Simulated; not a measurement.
# SrEuMgWO6 (F-43m): melt, quench and glass, part 3 of 4

Aim: pack the atoms of SrEuMgWO6 (F-43m) at random at 1.22 times the crystal's volume, melt them at 3300 K, quench, and relax to a glass.

DFT PBEsol, scalar-relativistic, plane waves, PAW.

## (14) More of the same log: the quenched cell relaxed, volume free

Output, continued, shortened:

```text
SCF iter  32: F=—  HF=-27699.251913 eV  |F-HF|=—  |Δ(HF+E_count)|=   1.51e-4  Δρ=1.95e-3 (↑1.95e-3 ↓4.79e-5)  dr2=5.79e-3  dr2_m=1.29e-3  M=7.000 μB ∫|m|=7.178 μB  β_m=0.33  ethr=9.17e-8  ⟨swp⟩=2.0  Hψ=194  notcnv=0  defer=10  recentre
[...]
relax step   7: F+E_penalty+E_count = -27700.03172841 eV  Δ(F+E_penalty+E_count) = -1.100e-2 eV  max|allowed force component| = 1.122e-1 eV/Å  Δτ_max = 0.0644 Å  P = -0.082 GPa  Ω = 154.786 Å³  energy of the carried Pulay correction = -1.684e-2 eV  fix = [alpha, beta, gamma, b/a, c/a]  [...]
```

## (15) The log goes on: the quenched cell relaxed, volume free

The log, continued:

```text
relax step   8: F+E_penalty+E_count = -27700.03549252 eV  Δ(F+E_penalty+E_count) = -3.764e-3 eV  max|allowed force component| = 1.464e-1 eV/Å  Δτ_max = 0.0656 Å  P = +0.325 GPa  Ω = 155.541 Å³  energy of the carried Pulay correction = -1.883e-2 eV  fix = [alpha, beta, gamma, b/a, c/a]  reactions: b/a -0.939, c/a -2.756 GPa; alpha +2.541, beta -0.847, gamma -1.677 GPa/rad  (10 SCF iters, dr2 threshold 7.86e-7 eV, accepted)
relax step   9: F+E_penalty+E_count = -27700.03850819 eV  Δ(F+E_penalty+E_count) = -3.016e-3 eV  max|allowed force component| = 9.468e-2 eV/Å  Δτ_max = 0.0419 Å  P = +0.073 GPa  Ω = 156.056 Å³  energy of the carried Pulay correction = -2.017e-2 eV  fix = [alpha, beta, gamma, b/a, c/a]  reactions: b/a -0.966, c/a -2.537 GPa; alpha +2.408, beta -0.967, gamma -1.807 GPa/rad  (9 SCF iters, dr2 threshold 1.00e-6 eV, accepted)
relax step  10: F+E_penalty+E_count = -27700.03998151 eV  Δ(F+E_penalty+E_count) = -1.473e-3 eV  max|allowed force component| = 8.205e-2 eV/Å  Δτ_max = 0.0261 Å  P = -0.019 GPa  Ω = 156.293 Å³  energy of the carried Pulay correction = -2.079e-2 eV  fix = [alpha, beta, gamma, b/a, c/a]  reactions: b/a -1.038, c/a -2.443 GPa; alpha +2.207, beta -0.968, gamma -1.869 GPa/rad  (10 SCF iters, dr2 threshold 5.60e-7 eV, accepted)
relax step  11: F+E_penalty+E_count = -27700.04010783 eV  Δ(F+E_penalty+E_count) = -1.263e-4 eV  max|allowed force component| = 1.257e-1 eV/Å  Δτ_max = 0.0205 Å  P = -0.051 GPa  Ω = 156.642 Å³  energy of the carried Pulay correction = -2.170e-2 eV  fix = [alpha, beta, gamma, b/a, c/a]  reactions: b/a -1.030, c/a -2.335 GPa; alpha +2.106, beta -0.856, gamma -1.818 GPa/rad  (9 SCF iters, dr2 threshold 4.21e-7 eV, accepted)
relax step  12: F+E_penalty+E_count = -27700.04073304 eV  Δ(F+E_penalty+E_count) = -6.252e-4 eV  max|allowed force component| = 2.374e-2 eV/Å  Δτ_max = 0.0053 Å  P = -0.015 GPa  Ω = 156.677 Å³  energy of the carried Pulay correction = -2.179e-2 eV  fix = [alpha, beta, gamma, b/a, c/a]  reactions: b/a -1.058, c/a -2.356 GPa; alpha +2.104, beta -0.835, gamma -1.805 GPa/rad  (6 SCF iters, dr2 threshold 9.88e-7 eV, accepted)
Basis set: ecut = 420 eV, 3071 PW (Γ), exchange–correlation on 80×80×80 points (8 copies of the dense FFT grid, shifted against one another)
Initial wavefunctions: pseudopotential atomic-orbital guess (no wavefunctions were taken with the density)
iter 1 solved again at ethr=6.16e-6 eV; its pass at ethr=3.10e-3 eV (dr2=5.36e-3 eV) is discarded
SCF iter   1: F=—  HF=-27700.062044 eV  |F-HF|=—  |Δ(HF+E_count)|=         —  Δρ=1.92e-4 (↑1.92e-4 ↓1.91e-4)  dr2=2.95e-5  dr2_m=6.69e-7  M=7.000 μB ∫|m|=7.192 μB  β_m=0.30  ethr=6.16e-6  ⟨swp⟩=3.0  Hψ=880  notcnv=0
eigensolver tolerance schedule: the retry pair's looser diagonalisation over-reported the residual by 180.70 of it (diagonalisation noise at 0.56 of the residual, at the tolerance the schedule requests for it); recorded, not acted on — ethr = c·dr2/N_el stays at c = 1.0e-1
preconditioner: auto → Resta (q_TF=auto, 2.473 Å⁻¹)  ε∞=4.7  [insulator: Δε(μ)=0.254 eV  Ē_g=12.647 eV  σ=0.050 eV  W_gap=1.00  n_scr=32 (ndim 8)  ℏωp=24.3 eV  f_vac=0.088  D(μ)=0.04/eV (n_scr^D=0)  ε∞_Penn≈4.7]
spin=Collinear: Resta preconditioning applied to the charge; magnetization (m = ρ↑ − ρ↓) channel mixes plain (no charge-response kernel on spin).
SCF iter   2: F=—  HF=-27700.062208 eV  |F-HF|=—  |Δ(HF+E_count)|=   1.64e-4  Δρ=1.28e-4 (↑1.27e-4 ↓1.28e-4)  dr2=1.07e-5  dr2_m=1.38e-7  M=7.000 μB ∫|m|=7.192 μB  β_m=0.48  ethr=3.39e-8  ⟨swp⟩=2.0  Hψ=189  notcnv=0
SCF iter   3: F=—  HF=-27700.062359 eV  |F-HF|=—  |Δ(HF+E_count)|=   1.51e-4  Δρ=9.96e-5 (↑9.96e-5 ↓4.44e-5)  dr2=1.60e-5  dr2_m=2.84e-6  M=7.000 μB ∫|m|=7.192 μB  β_m=0.47  ethr=1.23e-8  ⟨swp⟩=2.0  Hψ=158  notcnv=0
SCF iter   4: F=—  HF=-27700.062368 eV  |F-HF|=—  |Δ(HF+E_count)|=   9.79e-6  Δρ=1.86e-4 (↑1.86e-4 ↓2.18e-5)  dr2=5.79e-5  dr2_m=1.21e-5  M=7.000 μB ∫|m|=7.191 μB  β_m=0.30  ethr=1.23e-8  ⟨swp⟩=2.0  Hψ=153  notcnv=0  recentre
SCF iter   5: F=—  HF=-27700.062377 eV  |F-HF|=—  |Δ(HF+E_count)|=   8.18e-6  Δρ=7.61e-6 (↑7.61e-6 ↓7.22e-6)  dr2=1.79e-7  dr2_m=2.27e-9  M=7.000 μB ∫|m|=7.192 μB  β_m=0.46  ethr=1.23e-8  ⟨swp⟩=1.5  Hψ=123  notcnv=0
SCF iter   6: F=—  HF=-27700.062374 eV  |F-HF|=—  |Δ(HF+E_count)|=   2.85e-6  Δρ=7.58e-6 (↑7.58e-6 ↓1.84e-6)  dr2=1.05e-7  dr2_m=2.01e-8  M=7.000 μB ∫|m|=7.192 μB  β_m=0.50  ethr=2.06e-10  ⟨swp⟩=2.0  Hψ=180  notcnv=0
SCF iter   7: F=—  HF=-27700.062374 eV  |F-HF|=—  |Δ(HF+E_count)|=   2.49e-9  Δρ=3.93e-6 (↑3.93e-6 ↓7.17e-7)  dr2=3.08e-8  dr2_m=5.20e-9  M=7.000 μB ∫|m|=7.192 μB  β_m=0.56  ethr=1.20e-10  ⟨swp⟩=1.0  Hψ=116  notcnv=0
SCF iter   8: F=-27700.062374 eV  HF=-27700.062374 eV  |F-HF|=7.28e-12  |Δ(HF+E_count)|=  7.28e-11  Δρ=3.21e-7 (↑3.21e-7 ↓2.90e-7)  dr2=6.99e-10  dr2_m=1.41e-11  M=7.000 μB ∫|m|=7.192 μB  ethr=4.14e-12  ⟨swp⟩=3.5  Hψ=416  notcnv=0
SCF 13 converged in 8 iterations: F = -27700.062374 eV  dr2 = 6.99e-10
relax step  13: F+E_penalty+E_count = -27700.06237378 eV  Δ(F+E_penalty+E_count) = -2.164e-2 eV  max|allowed force component| = 2.333e-2 eV/Å  Δτ_max = 0.0000 Å  P = +0.266 GPa  Ω = 156.677 Å³  fix = [alpha, beta, gamma, b/a, c/a]  reactions: b/a -1.062, c/a -2.360 GPa; alpha +2.104, beta -0.840, gamma -1.801 GPa/rad  stress off target by 2.66e-1 GPa on what of the cell is left free  SCF on the basis re-selected at this cell (its energy is not comparable with the rows above)  (8 SCF iters)
basis re-selected at this cell: Δ(F+E_penalty+E_count) = -2.164e-2 eV, ΔP = +0.281 GPa vs the last step (what re-selecting the basis moved, of the pressure what is left beyond the Pulay correction that the steps carried, after the strain that the cell walked since its last selection, with what the two solves' SCF thresholds leave and, on support functions, any second-order correction that the steps lacked; it is no measure of the basis error at this ecutwfc). The dense FFT grid was sized anew with the basis: this SCF ran on 40×40×40 points, the steps before it on 36×36×36, so part of this shift can come from that change (see relax.cell in the input reference). This SCF's stress stands 2.66e-1 GPa from its target on what of the cell is left free (relax.cell.stress_tol is 3.00e-1 GPa) and its largest allowed force component is 2.33e-2 eV/Å (relax.f_tol is 5.00e-2 eV/Å): within both
SCF converged after 8 iterations
Magnetization: 7.0000 μB (47.0000 up, 40.0000 down)
Absolute magnetization: 7.1931 μB (∫|ρ↑−ρ↓|, with the PAW one-centre terms)
Spin contamination: 0.0130 ħ² per cell (⟨S²⟩ above its minimum at these occupations)
Per-site moments (μB) at R_I (Å): [(6.209305115028671, 0.8801427736594358), (0.002843923571213346, 0.7869877795854463), (-0.04000538274251357, 0.7869877795854463), (0.0008885230830321969, 0.8004161174067997), (-0.01704557929268067, 0.7826437826588895), (0.0008555618381371256, 0.7533153536509716), (0.00549381663182511, 0.7440475555686528), (-0.017489022276106853, 0.7712844799393367), (0.00805727787044082, 0.9949553053414327), (0.034454514386691476, 0.7440475555686528)]
Free energy (F): -27700.062374 eV
Harris-Foulkes:  -27700.062374 eV  (|F-HF|=7.28e-12)
Internal energy: -27700.062329 eV  (E = F + TS)
E sigma→0 (E₀):  -27700.062351 eV
Entropy (-TS):   -0.000045 eV (-0.004 meV/atom)
Fermi energy:    9.495000 eV
--- Per-component energies (eV) ---
  E_band       = -745.817007
  E_kinetic    = 2181.937366
  E_local      = -8239.603349  (includes V_loc(G=0)·N_el)
  E_nonlocal   = 1051.037694
  E_hartree    = 3043.815283
  E_xc         = -1083.370100
  E_vxc        = -1206.542360  (∫ρ·V_xc dr)
  E_paw        = -18553.978466  (= ΣΔE_a)
  E_vpaw       = -620.291423  (= ΣTr[D̂ρ^β])
  E_aug_tail   = 0.014624  (compensation charges beyond the density's cutoff)
  E_ewald      = -6101.128941
  E_core_change = 1.213560  (= ΣΔE_core)
  E_smearing   = -0.000045  (= −TS)
  E_closure    = 0.000000  (closes the sum)
  Σ components = -27700.062374   (vs F -27700.062374, Δ=0.00e0)
--- Forces (eV/Å), atoms counted from 1 ---
  atom   1  Eu     0.00084685     0.01417907    -0.00715521
  atom   2  Mg    -0.00163396     0.00176479     0.00581939
  atom   3  O      0.00738574    -0.01131167    -0.00476738
  atom   4  O      0.00347904    -0.00320853     0.00619932
  atom   5  O     -0.00178694    -0.01214946    -0.00236254
  atom   6  O     -0.00470915    -0.01082383    -0.00547005
  atom   7  O      0.00235894    -0.01105468    -0.01633871
  atom   8  O     -0.00805723    -0.00064124     0.00158005
  atom   9  Sr     0.00567058     0.00991660     0.01590159
  atom  10  W     -0.00355099     0.02333479     0.00659225
  max |Σ_I F_I| component: 5.84e-6 eV/Å
--- Stress (GPa, compression-positive) ---
        3.688580       1.800822       0.839713
        1.800823      -0.796322      -2.104342
        0.839713      -2.104342      -2.094603
  P = ⅓ Tr σ = 0.2659 GPa (2.659 kbar)
--- Band table (eV) ---
  k-point 0 ↑: bands = ["-67.0902", "-65.4991", "-32.5306", "-32.4697", "-32.3569", "-31.5981", "-31.5570", "-31.4914", "-31.4266", "-25.5551", "-11.4180", "-11.1531", "-10.8121", "-10.3052", "-9.9614", "-9.4887", "-9.2072", "-8.5717", "-7.9306", "-7.6080", "-7.4132", "-6.5039", "1.9618", "2.3457", "2.5486", "2.7165", "2.9823", "3.1683", "4.0104", "4.3403", "4.5251", "5.0826", "5.1940", "5.5191", "5.7803", "5.8749", "6.1609", "6.3553", "6.5095", "6.6266", "8.9676", "9.0066", "9.1197", "9.1637", "9.1916", "9.3161", "9.3680", "9.6220", "10.4494", "10.9893", "11.6711", "11.8265", "12.3540", "13.1519", "13.6236", "13.8016", "14.4605", "14.7910"]
  k-point 0 ↓: bands = ["-67.0520", "-65.4950", "-32.5230", "-32.4657", "-32.3540", "-31.5202", "-31.4358", "-31.3683", "-28.6849", "-25.5435", "-10.9157", "-10.2808", "-10.0917", "-9.8073", "-9.5142", "-9.1353", "-8.1396", "-7.7566", "-7.6268", "-7.5282", "-7.0595", "-6.1001", "2.0107", "2.4107", "2.5895", "2.7786", "3.0340", "3.2095", "4.0502", "4.4096", "4.5686", "5.1389", "5.2306", "5.5507", "5.8072", "5.9217", "6.2381", "6.4241", "6.5418", "6.7782", "9.9092", "10.4689", "11.0321", "11.8157", "11.9908", "12.5978", "13.3004", "13.5472", "13.6315", "13.6749", "13.7945", "13.8616", "13.8838", "13.9347", "14.2011", "14.4088", "14.9020", "15.2108"]
--- Relaxed structure (12 steps of the walk, 12 accepted, 1 SCFs on fresh bases) ---
  F+E_penalty+E_count = -27700.06237378 eV   max|allowed force component| = 2.333e-2 eV/Å   (the final SCF, on the basis selected at the relaxed cell)
  cell:  # Å, volume = 156.6766 Å³
    - [5.390984497972786, -1.9832935460663745e-111, -1.348799069757902e-112]
    - [-1.9832935460663745e-111, 5.390984497972786, 3.3875310118205087e-112]
    - [-1.348799069757902e-112, 3.3875310118205087e-112, 5.390984497972786]
  atoms:
    - { symbol: Eu, position: [0.33630168740496946, 0.9534153542656925, 0.8431269858055906] }
    - { symbol: Mg, position: [0.7756374524328895, 0.9090253132209559, 0.384035480667624] }
    - { symbol: O, position: [0.5121355000811814, 0.03950808594015419, 0.18710016565791932] }
    - { symbol: O, position: [0.04734780165540077, 0.7176406772966714, 0.5498305553054633] }
    - { symbol: O, position: [0.6037285362085001, 0.6970345347630389, 0.6448529014905606] }
    - { symbol: O, position: [0.7283318494435046, 0.21610412367237788, 0.6196256550484466] }
    - { symbol: O, position: [0.8319605453622421, 0.5683296208060835, 0.08612224076800896] }
    - { symbol: O, position: [0.17482533618296417, 0.3387130763628624, 0.7853510899625199] }
    - { symbol: Sr, position: [0.3736306195544715, 0.4289602142512101, 0.35834425557736027] }
    - { symbol: W, position: [0.864423436773876, 0.4916907727209537, 0.7620529586165075] }
--- Löwdin populations: 10 sites ---
  site symbol       q [e]    m [muB]
     0     Eu     16.6379     6.7755
     1     Mg      8.3648     0.0224
     2      O      6.9690    -0.0304
     3      O      6.9005     0.0130
     4      O      6.7992    -0.0148
     5      O      6.7992     0.0090
     6      O      6.7813     0.0140
     7      O      6.6740    -0.0134
     8     Sr      8.2263     0.0686
     9      W     12.2286     0.0989
  spilling = 0.007117 (of n_electrons = 87.000000)
--- Occupation matrices: 1 shell (Löwdin-built; ε = 2.00e-2, provisional) ---
  Eu0 f_4F: site group C1 (1)
  Eu0 f_4F up     Tr n = 6.6235  λ = 0.707 0.954 0.984 0.990 0.995 0.997 0.998  [z3 0.46 A(1.00) | x(x2-3y2) 0.66 A(1.00) | 5× yz2 0.19 A(1.00)]
  Eu0 f_4F dn     Tr n = 0.0820  λ = 0.003 0.004 0.006 0.008 0.013 0.019 0.028  [7× z3 0.14 A(1.00)]
  Tr n, λ and their labels are of the run-group-symmetrised matrices; stabiliser: 1 of 2 elements of G0×{1,Θ} (closed), max defect 8.4e-16 at τ = 4.2e-3
```

Run time: 11 s. Hardware: 8 threads of Arm Neoverse V2, shared host; peak memory 0.45 GiB.

Step by step:

| step | energy from step 1 (eV/cell) | largest force component (eV/Å) | pressure (GPa) | volume (Å³) |
| --- | --- | --- | --- | --- |
| 1 | 0.0000 | 1.9698 | 2.83 | 148.53 |
| 2 | -0.4982 | 0.7792 | 0.30 | 153.03 |
| 3 | -0.6469 | 0.4580 | -0.66 | 153.87 |
| 4 | -0.6746 | 0.7244 | -0.58 | 153.42 |
| 5 | -0.7539 | 0.1760 | 0.17 | 153.65 |
| 6 | -0.7690 | 0.1040 | -0.04 | 154.15 |
| 7 | -0.7800 | 0.1122 | -0.08 | 154.79 |
| 8 | -0.7838 | 0.1464 | 0.33 | 155.54 |
| 9 | -0.7868 | 0.0947 | 0.07 | 156.06 |
| 10 | -0.7883 | 0.0820 | -0.02 | 156.29 |
| 11 | -0.7884 | 0.1257 | -0.05 | 156.64 |
| 12 | -0.7890 | 0.0237 | -0.01 | 156.68 |
| 13 | -0.8106 | 0.0233 | 0.27 | 156.68 |

Step 1 is the start. Step 13 repeats the geometry before on a plane-wave basis chosen anew for that cell, so the energy can jump there without any move; the table keeps such jumps.

| input's cell | before | after | change |
| --- | --- | --- | --- |
| a (Å) | 5.296 | 5.391 | +1.8 % |
| b (Å) | 5.296 | 5.391 | +1.8 % |
| c (Å) | 5.296 | 5.391 | +1.8 % |
| volume (Å³/atom) | 14.85 | 15.67 | +5.5 % |

The atom that moved most is O8, by 0.52 Å, apart from the change of the cell.

(Part 3 of 4 ends here.)
